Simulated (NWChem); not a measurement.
**ZrO (SMILES [O][Zr]): a chain of runs**

Aim: a structure relaxation (RPBE/6-31G**/LANL2DZ), then the harmonic vibrations, then the energy (MP2/6-31G**/LANL2DZ) of ZrO. 

The calculation is run with NWChem 7.3.0.

1 further run of the same task is left out (it didn't finish).

**What was measured.**

From Huber and Herzberg, Constants of Diatomic Molecules, for the gas: harmonic wavenumber 969.76 cm⁻¹.

The results are compared with them further down.

## (1) The system as given

The species is ZrO (2 atoms), meant as a singlet with charge 0. SMILES: `[O][Zr]`. Geometry: the measured bond length. The run starts from this shape.

Bond lengths: O1–Zr2 1.712 Å.

## (2) A geometry optimisation at RPBE/6-31G(d,p)/LANL2DZ (core potential, spherical functions) (run 1)

ozr.nw

```
start ozr
title "OZr RPBE"
memory 2200 mb
charge 0

geometry units bohr noautosym noautoz
   O    0.00000000   0.00000000   0.00000000
   Zr   0.00000000   0.00000000   3.23445523
end

basis spherical bse
   * library 6-31G** except Zr
   Zr library LANL2DZ
end

ecp bse
   Zr library LANL2DZ
end

dft
   xc rpbe cpbe96
   grid fine
   convergence energy 1e-07
   maxiter 100
   mulliken
   print low
end

driver
   maxiter 60
end

task dft optimize
```

Started as:

```console
nwchem ozr.nw > ozr.out
```

Standard output:

```text
[...]
 d= 0,ls=0.0,diis     1   -121.3902892032 -1.51D+02  1.31D-01  2.37D+00     0.3
[...]
         Total DFT energy =     -121.774433664722
[...]
@    0    -121.77443366  0.0D+00  0.03863  0.02230  0.00000  0.00000      4.9
[...]
         Total DFT energy =     -121.775687854709
[...]
         Total DFT energy =     -121.775787115510
[...]
@    1    -121.77578712 -1.4D-03  0.00149  0.00086  0.01997  0.03459      8.7
[...]
 d= 0,ls=0.5,diis     4   -121.7757894154 -3.89D-08  5.27D-06  3.82D-08     9.5
         Total DFT energy =     -121.775789425370
      One electron energy =     -238.328482749337
           Coulomb energy =      101.757874278430
    Exchange-Corr. energy =      -14.239707172180
 Nuclear repulsion energy =       29.034526217717
[...]
      Total Density - Mulliken Population Analysis
     ---------------------------------------------
    Atom       Charge   Shell Charges
 -----------   ------   -------------------------------------------------------
    1 O    8     8.34   2.00  0.96  2.75  1.00  1.62  0.02
    2 Zr  12    11.66   1.98  0.69  0.98  6.00  0.12  0.03  1.66  0.19
[...]
         Total DFT energy =   -121.775789425370
                         DFT ENERGY GRADIENTS
    atom               coordinates                        gradient
                 x          y          z           x          y          z
   1 O       0.000000  -0.000000  -2.731356    0.000000  -0.000000   0.000126
   2 Zr     -0.000000  -0.000000   0.575052   -0.000000   0.000000  -0.000126
[...]
@    2    -121.77578943 -2.3D-06  0.00013  0.00007  0.00080  0.00139     10.1
[...]
      Optimization converged
[...]
@    2    -121.77578943 -2.3D-06  0.00013  0.00007  0.00080  0.00139     10.1
[...]
```

It took 11 s on 1 thread of INTEL XEON PLATINUM 8581C at 2.30GHz (Emerald Rapids), shared host; peak memory 0.11 GiB.

Steps, from the record of the run:

```tsv
step	energy from the first frame kept (eV)
0	0.0000
1	-0.0368
2	-0.0369
```

After the run. Bond lengths: O1–Zr2 1.750 Å.

## (3) The harmonic vibrations at RPBE/6-31G(d,p)/LANL2DZ (core potential, spherical functions) (run 2)

ozr.nw

```
echo
start ozr
title "ZrO"
memory 2200 mb
charge 0

geometry units bohr noautoz
  O    0.00000000   0.00000000  -2.73135592
  Zr   0.00000000   0.00000000   0.57505243
end

basis spherical bse
  * library 6-31G** except Zr
  Zr library LANL2DZ
end

ecp bse
  Zr library LANL2DZ
end

dft
  xc rpbe cpbe96
  grid fine
  convergence energy 1e-07
  iterations 100
  mulliken
  noprint "final vectors analysis"
end

task dft frequencies
```

Started as:

```console
nwchem ozr.nw > ozr.out
```

Standard output:

```text
[...]
 Group name             C4v
[...]
          Wavefunction type:  closed shell.
          No. of atoms     :     2
          No. of electrons :    20
[...]
          Charge           :     0
          Spin multiplicity:     1
[...]
          AO basis - number of functions:    36
[...]
              XC Information
              --------------
                          RPBE Exchange Functional  1.000
            Perdew 1991 LDA Correlation Functional  1.000 local
           PerdewBurkeErnz. Correlation Functional  1.000 non-local
[...]
 d= 0,ls=0.0,diis     1   -121.3687663827 -1.50D+02  1.33D-01  2.42D+00     0.5
[...]
 d= 0,ls=0.5,diis    24   -121.7757893488 -6.72D-08  6.24D-06  2.84D-07     8.3
[...]
         Total DFT energy =     -121.775789385503
      One electron energy =     -238.327808965009
           Coulomb energy =      101.757152284796
    Exchange-Corr. energy =      -14.239658945825
 Nuclear repulsion energy =       29.034526240535
[...]
 Normal Eigenvalue ||           Projected Infra Red Intensities
  Mode   [cm**-1]  || [atomic units] [(debye/angs)**2] [(KM/mol)] [arbitrary]
 ------ ---------- || -------------- ----------------- ---------- -----------
    1       -0.000 ||    0.000000           0.000         0.000       0.000
    2        0.000 ||    0.003793           0.088         3.697       2.099
    3        0.000 ||    0.003793           0.088         3.697       2.099
    4        0.000 ||    0.000675           0.016         0.658       0.373
    5        0.000 ||    0.000675           0.016         0.658       0.373
    6      976.247 ||    0.099477           2.295        96.975      55.055
 ----------------------------------------------------------------------------
[...]
```

It took 25 s on 1 thread of INTEL XEON PLATINUM 8581C at 2.30GHz (Emerald Rapids), shared host; peak memory 0.14 GiB.

## (4) A single-point energy at MP2/6-31G(d,p)/LANL2DZ (core potential, spherical functions) (run 3)

ozr.nw

```
START ozr
TITLE "OZr"
memory 2200 mb

GEOMETRY units angstrom noautosym noautoz
  O      0.000000     0.000000    -1.445371
  Zr     0.000000     0.000000     0.304305
END

BASIS spherical bse
  * library 6-31G** except Zr
  Zr library LANL2DZ
END

ECP bse
  Zr library LANL2DZ
END

SCF
  thresh 1e-07
  maxiter 100
END

MP2
  freeze core 1
END

TASK mp2
```

Started as:

```console
nwchem ozr.nw > ozr.out
```

Standard output:

```text
[...]
  functions       =    36
[...]
  wavefunction    = RHF
[...]
         Total SCF energy =   -120.859670485153
      One-electron energy =   -237.967041454567
      Two-electron energy =     88.072843488914
 Nuclear repulsion energy =     29.034527480500
        Time for solution =      1.6s
[...]
          Total MP2 energy          -121.248493416020
[...]
```

Run time: 2.4 s. Hardware: 1 thread of INTEL XEON PLATINUM 8581C at 2.30GHz (Emerald Rapids), shared host; peak memory 0.11 GiB.

## (5) Summary of results

| quantity | value |
| --- | --- |
| run 1, RPBE/6-31G**/LANL2DZ: total energy at the end | -121.77579 Eh |
| run 1, RPBE/6-31G**/LANL2DZ: bond length | 1.750 Å |
| run 2, RPBE/6-31G**/LANL2DZ: dipole moment | 2.06 D |
| run 2, RPBE/6-31G**/LANL2DZ: harmonic wavenumber | 976 cm⁻¹ |
| run 2, RPBE/6-31G**/LANL2DZ: zero-point energy | 5.8 kJ/mol |
| run 2, RPBE/6-31G**/LANL2DZ: ideal-gas entropy at 298.15 K (symmetry number 1 as used) | 54.3 cal/(mol K) |
| run 3, MP2/6-31G**/LANL2DZ: total energy | -121.24849 Eh |
| run 3, MP2/6-31G**/LANL2DZ: HOMO energy (Hartree–Fock orbitals) | -6.85 eV |
| run 3, MP2/6-31G**/LANL2DZ: LUMO energy (Hartree–Fock orbitals) | 0.12 eV |
| run 3, MP2/6-31G**/LANL2DZ: HOMO–LUMO gap (Hartree–Fock orbitals) | 6.97 eV |
| run 3, MP2/6-31G**/LANL2DZ: correlation energy (1 core orbital frozen) | -388.8 mEh |

**Reading.** The optimisation (run 1, RPBE/6-31G**/LANL2DZ) took 3 steps and changed the energy by -0.037 eV. The one mode (run 2, RPBE/6-31G**/LANL2DZ) is real, so the shape is a minimum at this level. At RPBE/6-31G**/LANL2DZ: Experiment gives 970 cm⁻¹ for the harmonic wavenumber (Huber and Herzberg, Constants of Diatomic Molecules), so the computed value is 6 cm⁻¹ (0.7 %) too high.
